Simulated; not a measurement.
**AlBGeH (quartet): one geometry, many settings at distance Al1–H4 = 1.914 Å**

What do other methods and options give for AlBGeH (quartet) at this geometry, and how long do they take?

Method: the settings change from run to run; program: unnamed code, Gaussian basis.

20 further runs of the same task are left out: 2 for a mislabelled method, 14 that didn't finish, 4 set aside as unsound or not needed.

**1. What is computed**

The geometry derives from a PBE0/def2-TZVP stationary point (not a proven minimum). One bond is set to the value named and the two fragments are kept rigid. No spin-orbit coupling is included. The filled d shell of Ge may be among the frozen orbitals whatever the setting's name suggests; the logs give the count.

4 atoms, charge 0, spin multiplicity 4.

Atoms are counted from 1 here; the program's logs count them from 0.

Bond lengths: Al1–Ge2 2.450 Å, Al1–B3 2.202 Å, Al1–H4 1.914 Å, Ge2–B3 2.069 Å. Angles: Ge2–Al1–B3 52.5°, Ge2–Al1–H4 171.3°, B3–Al1–H4 136.2°, Al1–Ge2–B3 57.6°, Al1–B3–Ge2 69.9°.

**2. NEVPT2(5,9)/STO-3G**

File in.yaml:

```yaml
crystal:
  periodic: [false, false, false]
  atoms:
    - {symbol: Al, position_ang: [0.000000, 0.225814, 1.702989]}
    - {symbol: Ge, position_ang: [0.000000, 0.141160, -0.745347]}
    - {symbol: B, position_ang: [0.000000, -1.566184, 0.423686]}
    - {symbol: H, position_ang: [0.000000, 0.580773, 3.583787]}
basis:
  gaussian: {orbitals: STO-3G}
magnetization: {spin_polarized: false, initial_magnetization: 3}
correlation: {method: sc_nevpt2, electrons: outside_noble_gas, active_space: {window: {electrons: 5, orbitals: 9}}}
accuracy: high
scf: {lower_state_search: full}
output: {forces: true}
```

On the command line:

```sh
$ dft run in.yaml --threads 1 --pin off --events-out ev --progress --plain --max-ram 2393MiB
```

Log (excerpt; [...] marks lines left out):

```text
Functional definition: HF
  name "HF"
  cite "Fock, Z. Phys. 61, 126 (1930) doi:10.1007/BF01340294"
  parent pbe
[...]
529 factors; integrals over basis functions are off by at most 5.9e-9 eV
[...]
mean field -63005.85318313 eV, -2315.4223975790 hartree, gradient 4.6e-8 eV, S^2 3.750000; 16 other end points of the search recorded, 0 dependent functions left out
reference -63005.85318313 eV, -2315.4223975790 hartree; 27, 24 occupied and 6, 9 virtual orbitals, 529 factors
state -63007.25146505 eV, -2315.4737834915 hartree
state -63007.25146505 eV, -2315.4737834915 hartree; corrected -63008.76905412 eV, -2315.5295538612 hartree
[...]
Total energy: -63008.76905412 eV, -2315.5295538612 hartree
Atom 0 at     0.000000     0.225814     1.702989 Å, force    -0.000000     0.132552     2.147992 eV/Å
Atom 1 at     0.000000     0.141160    -0.745347 Å, force    -0.000000    -0.688019     2.491146 eV/Å
Atom 2 at     0.000000    -1.566184     0.423686 Å, force     0.000000     1.539663     0.129801 eV/Å
Atom 3 at     0.000000     0.580773     3.583787 Å, force     0.000000    -0.984196    -4.768939 eV/Å
Dipole moment:     0.000000     0.197080     0.210139 e Å
```

Run time: 7.5 s. Hardware: 1 thread of Intel Xeon 6975P-C, shared host.

From the report: 576 determinants; active occupations 1.93, 1.00, 0.99, 0.97, 0.05, 0.03, 0.02, 0.01, 0.01.

**3. HF/STO-3G**

in.yaml: that of step 2 with these lines changed.

```diff
@@ -10,5 +10,4 @@
 magnetization: {spin_polarized: false, initial_magnetization: 3}
-correlation: {method: sc_nevpt2, electrons: outside_noble_gas, active_space: {window: {electrons: 5, orbitals: 9}}}
+hamiltonian: {xc: hf}
 accuracy: high
-scf: {lower_state_search: full}
-output: {forces: true}
+output: {orbitals: {seedname: orbitals}}
```

Same command.

Log:

```text
Functional definition: HF
  name "HF"
  cite "Fock, Z. Phys. 61, 126 (1930) doi:10.1007/BF01340294"
  parent pbe
  exchange = exact_x
  correlation = 0
529 factors; integrals over basis functions are off by at most 5.9e-9 eV
mean field evaluation 1: about -63002.8911 eV, gradient 1.5e1 eV
mean field evaluation 2: about -63002.9317 eV, gradient 1.4e1 eV
mean field evaluation 4: about -63005.2159 eV, gradient 4.3e0 eV
mean field evaluation 8: about -63005.8534 eV, gradient 2.8e-1 eV
mean field evaluation 16: about -63005.8532 eV, gradient 4.6e-8 eV
mean field evaluation 32: about -63003.7850 eV, gradient 6.3e0 eV
mean field evaluation 64: about -62998.3929 eV, gradient 2.0e1 eV
mean field evaluation 96: about -63004.5414 eV, gradient 2.3e-1 eV
mean field evaluation 128: about -63004.6581 eV, gradient 8.5e-1 eV
mean field -63005.85318313 eV, -2315.4223975790 hartree, gradient 4.6e-8 eV, S^2 3.750000; 3 other end points of the search recorded, 0 dependent functions left out
reference -63005.85318313 eV, -2315.4223975790 hartree; 27, 24 occupied and 6, 9 virtual orbitals, 529 factors
Total energy: -63005.85318313 eV, -2315.4223975790 hartree
```

It took 0.6 s on 1 thread of Intel Xeon 6975P-C, shared host.

**4. BCCD on UHF/cc-pVDZ**

in.yaml: that of step 3 with these lines changed.

```diff
@@ -8,6 +8,5 @@
 basis:
-  gaussian: {orbitals: STO-3G}
-magnetization: {spin_polarized: false, initial_magnetization: 3}
-hamiltonian: {xc: hf}
-accuracy: high
-output: {orbitals: {seedname: orbitals}}
+  gaussian: {orbitals: cc-pVDZ, fitting: {mean_field: def2-universal-jkfit}}
+magnetization: {spin_polarized: true, initial_magnetization: 3}
+correlation: {method: bccd, electrons: outside_noble_gas, diis_vectors: 2}
+output: {forces: true}
```

Launched as before.

Log (excerpt; [...] marks lines left out):

```text
Functional definition: HF
  name "HF"
  cite "Fock, Z. Phys. 61, 126 (1930) doi:10.1007/BF01340294"
  parent pbe
[...]
487 factors; integrals over basis functions are off by at most 4.4e-1 eV
[...]
mean field -63738.93305857 eV, -2342.3625861018 hartree, gradient 2.0e-6 eV, S^2 3.791985; 10 other end points of the search recorded, 0 dependent functions left out
determinant -63738.93305857 eV, -2342.3625861018 hartree, with singles and doubles -63744.85097370 eV, -2342.5800654715 hartree
determinant -63737.91142644 eV, -2342.3250418135 hartree, with singles and doubles -63743.81259722 eV, -2342.5419058399 hartree
determinant -63737.57020488 eV, -2342.3125021527 hartree, with singles and doubles -63743.34764714 eV, -2342.5248192394 hartree
determinant -63736.96359148 eV, -2342.2902095215 hartree, with singles and doubles -63742.73965369 eV, -2342.5024758923 hartree
20 core orbitals not correlated: weight in the atoms' cores, before any rotation towards them, 1.000 or more for the frozen orbitals, at most 0.000 for the correlated occupied ones
reference -63738.93305857 eV, -2342.3625861018 hartree; 7, 4 occupied and 37, 40 virtual orbitals, 487 factors
second order -4.88939998 eV of doubles, -0.00000000 eV of singles
cycle   1  -5.90450180 eV  change    1.3e-2 eV  update   1.4e-2
[...]
cycle  21  -5.90347614 eV  change   -1.8e-8 eV  update   2.5e-7
[...]
Total energy: -63744.83653471 eV, -2342.5795348485 hartree
Atom 0 at     0.000000     0.225814     1.702989 Å, force     0.000000     0.656062     2.705441 eV/Å
Atom 1 at     0.000000     0.141160    -0.745347 Å, force    -0.000000     0.394022    -0.631475 eV/Å
Atom 2 at     0.000000    -1.566184     0.423686 Å, force     0.000000    -0.597788     0.171362 eV/Å
Atom 3 at     0.000000     0.580773     3.583787 Å, force     0.000000    -0.452296    -2.245328 eV/Å
Dipole moment:    -0.000000     0.233647    -0.042441 e Å
```

It took 11 s on 1 thread of Intel Xeon 6975P-C, shared host.

From the report: ⟨S²⟩ of the determinant 3.792 (pure quartet: 3.75); correlation -5.9035 eV; largest double amplitude 0.06.

**5. BCCD(T) on UHF/STO-3G**

in.yaml: that of step 4 with these lines changed.

```diff
@@ -8,5 +8,5 @@
 basis:
-  gaussian: {orbitals: cc-pVDZ, fitting: {mean_field: def2-universal-jkfit}}
+  gaussian: {orbitals: STO-3G}
 magnetization: {spin_polarized: true, initial_magnetization: 3}
-correlation: {method: bccd, electrons: outside_noble_gas, diis_vectors: 2}
-output: {forces: true}
+correlation: {method: bccd_t, electrons: all, diis_vectors: 12}
+accuracy: high
```

Launched as before.

Log (excerpt; [...] marks lines left out):

```text
Functional definition: HF
  name "HF"
  cite "Fock, Z. Phys. 61, 126 (1930) doi:10.1007/BF01340294"
  parent pbe
[...]
529 factors; integrals over basis functions are off by at most 5.9e-9 eV
[...]
mean field -63006.07209926 eV, -2315.4304425982 hartree, gradient 2.8e-8 eV, S^2 3.920193; 8 other end points of the search recorded, 0 dependent functions left out
determinant -63006.07209926 eV, -2315.4304425982 hartree, with singles and doubles -63009.87935692 eV, -2315.5703567367 hartree
determinant -63004.83614252 eV, -2315.3850220259 hartree, with singles and doubles -63008.22155186 eV, -2315.5094335244 hartree
determinant -63004.28115932 eV, -2315.3646267693 hartree, with singles and doubles -63008.01973602 eV, -2315.5020169290 hartree
determinant -63003.48210312 eV, -2315.3352619955 hartree, with singles and doubles -63006.61918169 eV, -2315.4505475066 hartree
determinant -63003.16335454 eV, -2315.3235482013 hartree, with singles and doubles -63006.71663279 eV, -2315.4541287684 hartree
reference -63006.07209926 eV, -2315.4304425982 hartree; 27, 24 occupied and 6, 9 virtual orbitals, 529 factors
second order -2.71434152 eV of doubles, -0.00000000 eV of singles
cycle   1  -3.81732369 eV  change   -1.0e-2 eV  update   3.0e-2
[...]
cycle  30  -3.79995647 eV  change  -1.9e-10 eV  update   5.5e-9
perturbative correction -0.18957421 eV, -0.0069667236 hartree
Total energy: -63010.06162993 eV, -2315.5770551463 hartree
```

Wall time 6 s (1 thread of Intel Xeon 6975P-C, shared host).

From the report: ⟨S²⟩ of the determinant 3.920 (pure quartet: 3.75); correlation -3.9895 eV; largest double amplitude 0.10.

**6. BCCD(T)/STO-3G**

in.yaml: that of step 5 with these lines changed.

```diff
@@ -10,3 +10,4 @@
 magnetization: {spin_polarized: true, initial_magnetization: 3}
-correlation: {method: bccd_t, electrons: all, diis_vectors: 12}
-accuracy: high
+hamiltonian: {xc: {name: PBE}}
+correlation: {method: bccd_t, electrons: valence}
+scf: {omitted_lower_state_checks: [cluster_reference]}
```

Same command.

Log (excerpt; [...] marks lines left out):

```text
Functional definition: PBE
  name "PBE"
  cite "Perdew, Burke & Ernzerhof, Phys. Rev. Lett. 77, 3865 (1996) doi:10.1103/PhysRevLett.77.3865"
  parent pbe
[...]
346 factors; integrals over basis functions are off by at most 1.0e-4 eV
[...]
mean field -63044.48519307 eV, -2316.8420977585 hartree, gradient 9.3e-7 eV, S^2 3.758965; 8 other end points of the search recorded, 0 dependent functions left out
15 core orbitals not correlated: weight in the atoms' cores, before any rotation towards them, 0.999 or more for the frozen orbitals, at most 0.000 for the correlated occupied ones
reference -63003.22031448 eV, -2315.3256414405 hartree; 12, 9 occupied and 6, 9 virtual orbitals, 346 factors
second order -3.87005140 eV of doubles, -1.90746775 eV of singles
cycle   1  -5.48973618 eV  change    6.3e-2 eV  update   2.3e-1
[...]
cycle  15  -6.25125589 eV  change   -9.9e-6 eV  update   1.6e-5
perturbative correction -0.17613383 eV, -0.0064727989 hartree
Total energy: -63009.64770420 eV, -2315.5618436561 hartree
Checks for a lower state left out: cluster_reference
```

Wall time 6 s (1 thread of Intel Xeon 6975P-C, shared host).

From the report: ⟨S²⟩ of the determinant 3.759 (pure quartet: 3.75); correlation -6.4274 eV; largest double amplitude 0.10.

**7. CCSD(T) on UHF/def2-mTZVP**

in.yaml: that of step 6 with these lines changed.

```diff
@@ -8,6 +8,5 @@
 basis:
-  gaussian: {orbitals: STO-3G}
+  gaussian: {orbitals: def2-mTZVP}
 magnetization: {spin_polarized: true, initial_magnetization: 3}
-hamiltonian: {xc: {name: PBE}}
-correlation: {method: bccd_t, electrons: valence}
-scf: {omitted_lower_state_checks: [cluster_reference]}
+correlation: {method: ccsd_t, electrons: outside_noble_gas}
+output: {forces: true}
```

The command is unchanged.

Log (excerpt; [...] marks lines left out):

```text
Functional definition: HF
  name "HF"
  cite "Fock, Z. Phys. 61, 126 (1930) doi:10.1007/BF01340294"
  parent pbe
[...]
740 factors; integrals over basis functions are off by at most 7.2e-4 eV
[...]
mean field -63739.64962702 eV, -2342.3889195066 hartree, gradient 2.3e-6 eV, S^2 3.791099; 7 other end points of the search recorded, 0 dependent functions left out
determinant -63739.64962702 eV, -2342.3889195066 hartree, with singles and doubles -63745.25357123 eV, -2342.5948606578 hartree
determinant -63738.57661384 eV, -2342.3494869996 hartree, with singles and doubles -63744.17973897 eV, -2342.5553980502 hartree
determinant -63738.29221372 eV, -2342.3390354881 hartree, with singles and doubles -63743.74666553 eV, -2342.5394828948 hartree
20 core orbitals not correlated: weight in the atoms' cores, before any rotation towards them, 1.000 or more for the frozen orbitals, at most 0.000 for the correlated occupied ones
reference -63739.64962702 eV, -2342.3889195066 hartree; 7, 4 occupied and 53, 56 virtual orbitals, 740 factors
second order -4.64095543 eV of doubles, -0.00000000 eV of singles
cycle   1  -5.57021153 eV  change   -1.6e-1 eV  update   2.1e-2
[...]
cycle  16  -5.59541238 eV  change    1.6e-7 eV  update   4.1e-7
perturbative correction -0.33088178 eV, -0.0121596813 hartree
[...]
Total energy: -63745.57592119 eV, -2342.6067068003 hartree
Atom 0 at     0.000000     0.225814     1.702989 Å, force     0.000000     0.463305     2.290584 eV/Å
Atom 1 at     0.000000     0.141160    -0.745347 Å, force    -0.000000     0.239274    -0.424504 eV/Å
Atom 2 at     0.000000    -1.566184     0.423686 Å, force     0.000000    -0.288154     0.172426 eV/Å
Atom 3 at     0.000000     0.580773     3.583787 Å, force    -0.000000    -0.414425    -2.038506 eV/Å
Dipole moment:    -0.000000     0.255597    -0.010613 e Å
```

Run time: 19 s. Hardware: 1 thread of Intel Xeon 6975P-C, shared host; peak memory 0.38 GiB.

From the report: ⟨S²⟩ of the determinant 3.791 (pure quartet: 3.75); correlation -5.9263 eV; T1 0.031; largest double amplitude 0.07.

**8. All runs side by side**

Where basis and cores are those of an earlier UCCSDT(Q)/cc-pVDZ run (-63745.2728 eV), and the state is the same kind, the miss against it is given.

```tsv
level	correlated	functions	energy (eV)	from UCCSDT(Q) (meV)	time
NEVPT2(5,9)/STO-3G	outside noble gas	33	-63008.7691		7.5 s
HF/STO-3G		33	-63005.8532		0.6 s
BCCD on UHF/cc-pVDZ	outside noble gas	64	-63744.8365	436.3	11 s
BCCD(T) on UHF/STO-3G	all	33	-63010.0616		6 s
BCCD(T)/STO-3G (on PBE orbitals)	valence	33	-63009.6477		6 s
CCSD(T) on UHF/def2-mTZVP	outside noble gas	80	-63745.5759		19 s
```

**9. Outcome**

```
quantity                            value
    runs                                6
quickest                 HF/STO-3G, 0.6 s
 slowest  CCSD(T) on UHF/def2-mTZVP, 19 s
```

What this shows: Total energies in different bases, with other cores or another treatment of relativity can't be set against each other. CCSD(T) on UHF/def2-mTZVP took 32 times as long as HF/STO-3G; the jobs differ in more than the method.
